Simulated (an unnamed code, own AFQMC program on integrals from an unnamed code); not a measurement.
**WC (triplet): quantum Monte Carlo beside coupled cluster at distance W1–C2 = 1.505 Å, def2-SVP**

How near does AFQMC come to the top of the ladder for WC (triplet)?

The runs use the unnamed code, Gaussian basis, and an in-house AFQMC program on its integrals; all values are calculated; def2-SVP, frozen cores.

The runs, in order: PBE (unrestricted); r2SCAN (unrestricted); PBE0 (unrestricted); B3LYP (unrestricted); wB97M-V (unrestricted); B2PLYP (unrestricted); CCSD(T) on UHF; CCSDT(Q) on UHF; Phaseless AFQMC, CISD trial on UHF; Phaseless AFQMC, single-determinant trial on UHF; Free-projection AFQMC, CISD trial on UHF.

7 further runs of the same task are left out: 1 for a known fault of the program, 6 that didn't finish. Runs told in other sessions of the task aren't counted.

**1. What is computed**

The geometry derives from a PBE0/def2-TZVP stationary point (not a proven minimum). One bond is set to the value named and the two fragments are kept rigid. No spin-orbit coupling is included. Elements past krypton take def2 core potentials.

2 atoms, charge 0, spin multiplicity 3.

Atoms are counted from 1 here; the program's logs count them from 0.

Bond lengths: W1–C2 1.505 Å.

**2. PBE (unrestricted)**

in.yaml reads:

```yaml
crystal:
  periodic: [false, false, false]
  atoms:
    - {symbol: W, position_ang: [0.000000, 0.000000, 0.000000]}
    - {symbol: C, position_ang: [0.000000, 0.000000, 1.505000]}
basis:
  gaussian: {orbitals: def2-SVP}
magnetization: {spin_polarized: true, initial_magnetization: 2}
hamiltonian: {xc: {name: PBE}}
output: {orbitals: {seedname: orbitals}}
```

On the command line:

```sh
> dft run in.yaml --threads 1 --pin off --events-out ev --progress --plain --max-ram 1382MiB
```

Standard output:

```text
Functional definition: PBE
  name "PBE"
  cite "Perdew, Burke & Ernzerhof, Phys. Rev. Lett. 77, 3865 (1996) doi:10.1103/PhysRevLett.77.3865"
  parent pbe
  parameter kappa = 0.804
  parameter beta = 0.06672455060314922
  exchange = pbe_x(kappa = kappa, mu = beta*pi^2/3)
  correlation = pbe_c(beta = beta)
465 factors; their error is unknown
mean field evaluation 1: about -2837.3795 eV, gradient 5.9e1 eV
mean field evaluation 2: about -2708.9933 eV, gradient 1.3e2 eV
mean field evaluation 4: about -2842.3048 eV, gradient 4.6e1 eV
mean field evaluation 8: about -2853.5071 eV, gradient 3.4e-1 eV
mean field evaluation 16: about -2853.4768 eV, gradient 5.3e-4 eV
mean field evaluation 32: about -2853.4815 eV, gradient 1.7e0 eV
mean field evaluation 64: about -2853.4768 eV, gradient 1.9e-3 eV
mean field evaluation 96: about -2845.6285 eV, gradient 2.8e1 eV
mean field evaluation 128: about -2852.6464 eV, gradient 2.4e0 eV
mean field -2853.47682103 eV, -104.8633390169 hartree, gradient 8.1e-6 eV, S^2 2.008846; 7 other end points of the search recorded, 0 dependent functions left out
reference -2853.47685550 eV, -104.8633402834 hartree; 11, 9 occupied and 35, 37 virtual orbitals, 465 factors
Total energy: -2853.47685550 eV, -104.8633402834 hartree
```

It took 3.9 s on 1 thread of AMD EPYC 9R45 (Zen 5), shared host.

From the report: ⟨S²⟩ of the determinant 2.009 (pure triplet: 2.00).

**3. r2SCAN (unrestricted)**

in.yaml: that of step 2 with these lines changed.

```diff
@@ -8,3 +8,2 @@
 magnetization: {spin_polarized: true, initial_magnetization: 2}
-hamiltonian: {xc: {name: PBE}}
-output: {orbitals: {seedname: orbitals}}
+hamiltonian: {xc: {name: r2SCAN}}
```

Launched as before.

Standard output, cut to the lines that bear on the results:

```text
Functional definition: r2SCAN
  name "r2SCAN"
  cite "Furness, Kaplan, Ning, Perdew & Sun, J. Phys. Chem. Lett. 11, 8208 (2020) doi:10.1021/acs.jpclett.0c02405"
  cite "Furness, Kaplan, Ning, Perdew & Sun, J. Phys. Chem. Lett. 11, 9248 (2020) doi:10.1021/acs.jpclett.0c03077"
  parent r2scan
[...]
465 factors; their error is unknown
[...]
mean field -2853.88978112 eV, -104.8785150201 hartree, gradient 2.3e-6 eV, S^2 2.020215; 9 other end points of the search recorded, 0 dependent functions left out
reference -2853.88980082 eV, -104.8785157442 hartree; 11, 9 occupied and 35, 37 virtual orbitals, 465 factors
Total energy: -2853.88980082 eV, -104.8785157442 hartree
```

Wall time 12 s (1 thread of AMD EPYC 9R45 (Zen 5), shared host).

From the report: ⟨S²⟩ of the determinant 2.020 (pure triplet: 2.00).

**4. PBE0 (unrestricted)**

in.yaml: that of step 3 with these lines changed.

```diff
@@ -8,2 +8,3 @@
 magnetization: {spin_polarized: true, initial_magnetization: 2}
-hamiltonian: {xc: {name: r2SCAN}}
+hamiltonian: {xc: {name: PBE0}}
+output: {orbitals: {seedname: orbitals}}
```

Launched as before.

Standard output, cut to the lines that bear on the results:

```text
Functional definition: PBE0
  name "PBE0"
  cite "Adamo & Barone, J. Chem. Phys. 110, 6158 (1999) doi:10.1063/1.478522"
  cite "Perdew, Burke & Ernzerhof, Phys. Rev. Lett. 77, 3865 (1996) doi:10.1103/PhysRevLett.77.3865"
  parent pbe
[...]
463 factors; integrals over basis functions are off by at most 7.8e-4 eV
[...]
mean field -2852.06946712 eV, -104.8116197144 hartree, gradient 9.0e-6 eV, S^2 2.012221; 3 other end points of the search recorded, 0 dependent functions left out
reference -2852.06949315 eV, -104.8116206713 hartree; 11, 9 occupied and 35, 37 virtual orbitals, 463 factors
Total energy: -2852.06949315 eV, -104.8116206713 hartree
```

Run time: 1.4 s. Hardware: 1 thread of AMD EPYC 9R45 (Zen 5), shared host.

From the report: ⟨S²⟩ of the determinant 2.012 (pure triplet: 2.00).

**5. B3LYP (unrestricted)**

in.yaml: that of step 4 with these lines changed.

```diff
@@ -8,3 +8,2 @@
 magnetization: {spin_polarized: true, initial_magnetization: 2}
-hamiltonian: {xc: {name: PBE0}}
-output: {orbitals: {seedname: orbitals}}
+hamiltonian: {xc: {name: B3LYP}}
```

Same command.

Standard output, cut to the lines that bear on the results:

```text
Functional definition: B3LYP
  name "B3LYP"
  cite "Stephens, Devlin, Chabalowski & Frisch, J. Phys. Chem. 98, 11623 (1994) doi:10.1021/j100096a001"
  cite "Becke, Phys. Rev. A 38, 3098 (1988) doi:10.1103/PhysRevA.38.3098"
  cite "Lee, Yang & Parr, Phys. Rev. B 37, 785 (1988) doi:10.1103/PhysRevB.37.785"
  cite "Vosko, Wilk & Nusair, Can. J. Phys. 58, 1200 (1980) doi:10.1139/p80-159"
[...]
463 factors; integrals over basis functions are off by at most 7.8e-4 eV
[...]
mean field -2854.33970720 eV, -104.8950494987 hartree, gradient 1.5e-5 eV, S^2 2.007607; 3 other end points of the search recorded, 0 dependent functions left out
reference -2854.33988140 eV, -104.8950559005 hartree; 11, 9 occupied and 35, 37 virtual orbitals, 463 factors
Total energy: -2854.33988140 eV, -104.8950559005 hartree
```

Run time: 1.1 s. Hardware: 1 thread of AMD EPYC 9R45 (Zen 5), shared host.

From the report: ⟨S²⟩ of the determinant 2.008 (pure triplet: 2.00).

**6. wB97M-V (unrestricted)**

in.yaml: that of step 5 with these lines changed.

```diff
@@ -8,2 +8,3 @@
 magnetization: {spin_polarized: true, initial_magnetization: 2}
-hamiltonian: {xc: {name: B3LYP}}
+hamiltonian: {xc: {name: wB97M-V}}
+output: {orbitals: {seedname: orbitals}}
```

The command is unchanged.

Standard output, cut to the lines that bear on the results:

```text
Functional definition: wB97M-V
  name "wB97M-V"
  cite "Mardirossian & Head-Gordon, J. Chem. Phys. 144, 214110 (2016) doi:10.1063/1.4952647"
  cite "Becke, J. Chem. Phys. 107, 8554 (1997) doi:10.1063/1.475007"
  cite "Vydrov & Van Voorhis, J. Chem. Phys. 133, 244103 (2010) doi:10.1063/1.3521275"
  # Of w^i u^j: cxij and so on, Table III.
[...]
  gx(w, u) = 1 - cx + cx01*u + cx10*w
  gss(w, u) = css00 + css04*u^4 + css10*w + css20*w^2 + css43*w^4*u^3
  gos(w, u) = cos00 + cos10*w + (cos20 + cos21*u)*w^2 + (cos60 + cos61*u)*w^6
[...]
      + integral(e_c_pw_mod_opposite_spin*gos(b97_w_opposite, b97_u_opposite)) + vv10(b, c)
463 factors; integrals over basis functions are off by at most 7.8e-4 eV
105 factors; integrals over basis functions are off by at most 8.1e-4 eV
[...]
mean field -2850.70221632 eV, -104.7613741744 hartree, gradient 3.0e-6 eV, S^2 2.007040; 1 other end points of the search recorded, 0 dependent functions left out
reference -2850.70225382 eV, -104.7613755523 hartree; 11, 9 occupied and 35, 37 virtual orbitals, 463 factors
Total energy: -2850.70225382 eV, -104.7613755523 hartree
```

Wall time 4.5 s (1 thread of AMD EPYC 9R45 (Zen 5), shared host); peak memory 0.25 GiB.

From the report: ⟨S²⟩ of the determinant 2.007 (pure triplet: 2.00).

**7. B2PLYP (unrestricted)**

in.yaml: that of step 6 with these lines changed.

```diff
@@ -8,3 +8,3 @@
 magnetization: {spin_polarized: true, initial_magnetization: 2}
-hamiltonian: {xc: {name: wB97M-V}}
-output: {orbitals: {seedname: orbitals}}
+hamiltonian: {xc: {name: B2PLYP}}
+correlation: {electrons: outside_noble_gas}
```

Launched as before.

Standard output, cut to the lines that bear on the results:

```text
Functional definition: B2PLYP
  name "B2PLYP"
  cite "Grimme, J. Chem. Phys. 124, 034108 (2006) doi:10.1063/1.2148954"
  cite "Becke, Phys. Rev. A 38, 3098 (1988) doi:10.1103/PhysRevA.38.3098"
  cite "Lee, Yang & Parr, Phys. Rev. B 37, 785 (1988) doi:10.1103/PhysRevB.37.785"
[...]
463 factors; integrals over basis functions are off by at most 7.8e-4 eV
[...]
mean field -2844.54389946 eV, -104.5350602039 hartree, gradient 4.8e-6 eV, S^2 2.016505; 8 other end points of the search recorded, 0 dependent functions left out
5 core orbitals not correlated: weight in the atoms' cores, before any rotation towards them, 0.986 or more for the frozen orbitals, at most 0.009 for the correlated occupied ones
reference -2844.54400882 eV, -104.5350642228 hartree; 6, 4 occupied and 35, 37 virtual orbitals, 463 factors
second order -9.75589902 eV of doubles, -0.00000000 eV of singles
Total energy: -2847.17810155 eV, -104.6318653454 hartree
```

Run time: 4.5 s. Hardware: 1 thread of AMD EPYC 9R45 (Zen 5), shared host.

From the report: ⟨S²⟩ of the determinant 2.017 (pure triplet: 2.00).

**8. CCSD(T) on UHF**

in.yaml: that of step 7 with these lines changed.

```diff
@@ -8,3 +8,2 @@
 magnetization: {spin_polarized: true, initial_magnetization: 2}
-hamiltonian: {xc: {name: B2PLYP}}
-correlation: {electrons: outside_noble_gas}
+correlation: {method: ccsd_t, electrons: outside_noble_gas, hamiltonian_folder: ham}
```

The command is unchanged.

Standard output, cut to the lines that bear on the results:

```text
Functional definition: HF
  name "HF"
  cite "Fock, Z. Phys. 61, 126 (1930) doi:10.1007/BF01340294"
  parent pbe
[...]
463 factors; integrals over basis functions are off by at most 7.8e-4 eV
[...]
mean field -2828.78996069 eV, -103.9561136325 hartree, gradient 2.0e-6 eV, S^2 2.085438; 23 other end points of the search recorded, 0 dependent functions left out
determinant -2828.78996069 eV, -103.9561136325 hartree, with singles and doubles -2835.85066240 eV, -104.2155896346 hartree
determinant -2828.67270954 eV, -103.9518047322 hartree, with singles and doubles -2835.39723861 eV, -104.1989266176 hartree
determinant -2827.30090562 eV, -103.9013918682 hartree, with singles and doubles -2834.11768895 eV, -104.1519040351 hartree
determinant -2827.01644199 eV, -103.8909380224 hartree, with singles and doubles -2833.75364858 eV, -104.1385257982 hartree
[...]
determinant -2825.53769482 eV, -103.8365950663 hartree, with singles and doubles -2832.13441492 eV, -104.0790200587 hartree
determinant -2825.41724206 eV, -103.8321685091 hartree, with singles and doubles -2832.38553793 eV, -104.0882486591 hartree
determinant -2828.78996069 eV, -103.9561136325 hartree, with singles and doubles -2835.85332927 eV, -104.2156876404 hartree
determinant -2828.67270954 eV, -103.9518047322 hartree, with singles and doubles -2835.42520296 eV, -104.1999542885 hartree
5 core orbitals not correlated: weight in the atoms' cores, before any rotation towards them, 0.981 or more for the frozen orbitals, at most 0.012 for the correlated occupied ones
reference -2828.78996069 eV, -103.9561136325 hartree; 6, 4 occupied and 35, 37 virtual orbitals, 463 factors
second order -7.28562407 eV of doubles, -0.00000000 eV of singles
cycle   1  -7.06336595 eV  change    2.6e-6 eV  update   2.5e-6
perturbative correction -0.37731173 eV, -0.0138659503 hartree
Total energy: -2836.23063836 eV, -104.2295534936 hartree
```

Run time: 4.9 s. Hardware: 1 thread of AMD EPYC 9R45 (Zen 5), shared host.

From the report: ⟨S²⟩ of the determinant 2.085 (pure triplet: 2.00); correlation -7.4407 eV; T1 0.038; largest double amplitude 0.06.

This run also writes the integrals to the folder ham.

(Continued in part 2 of 2.)
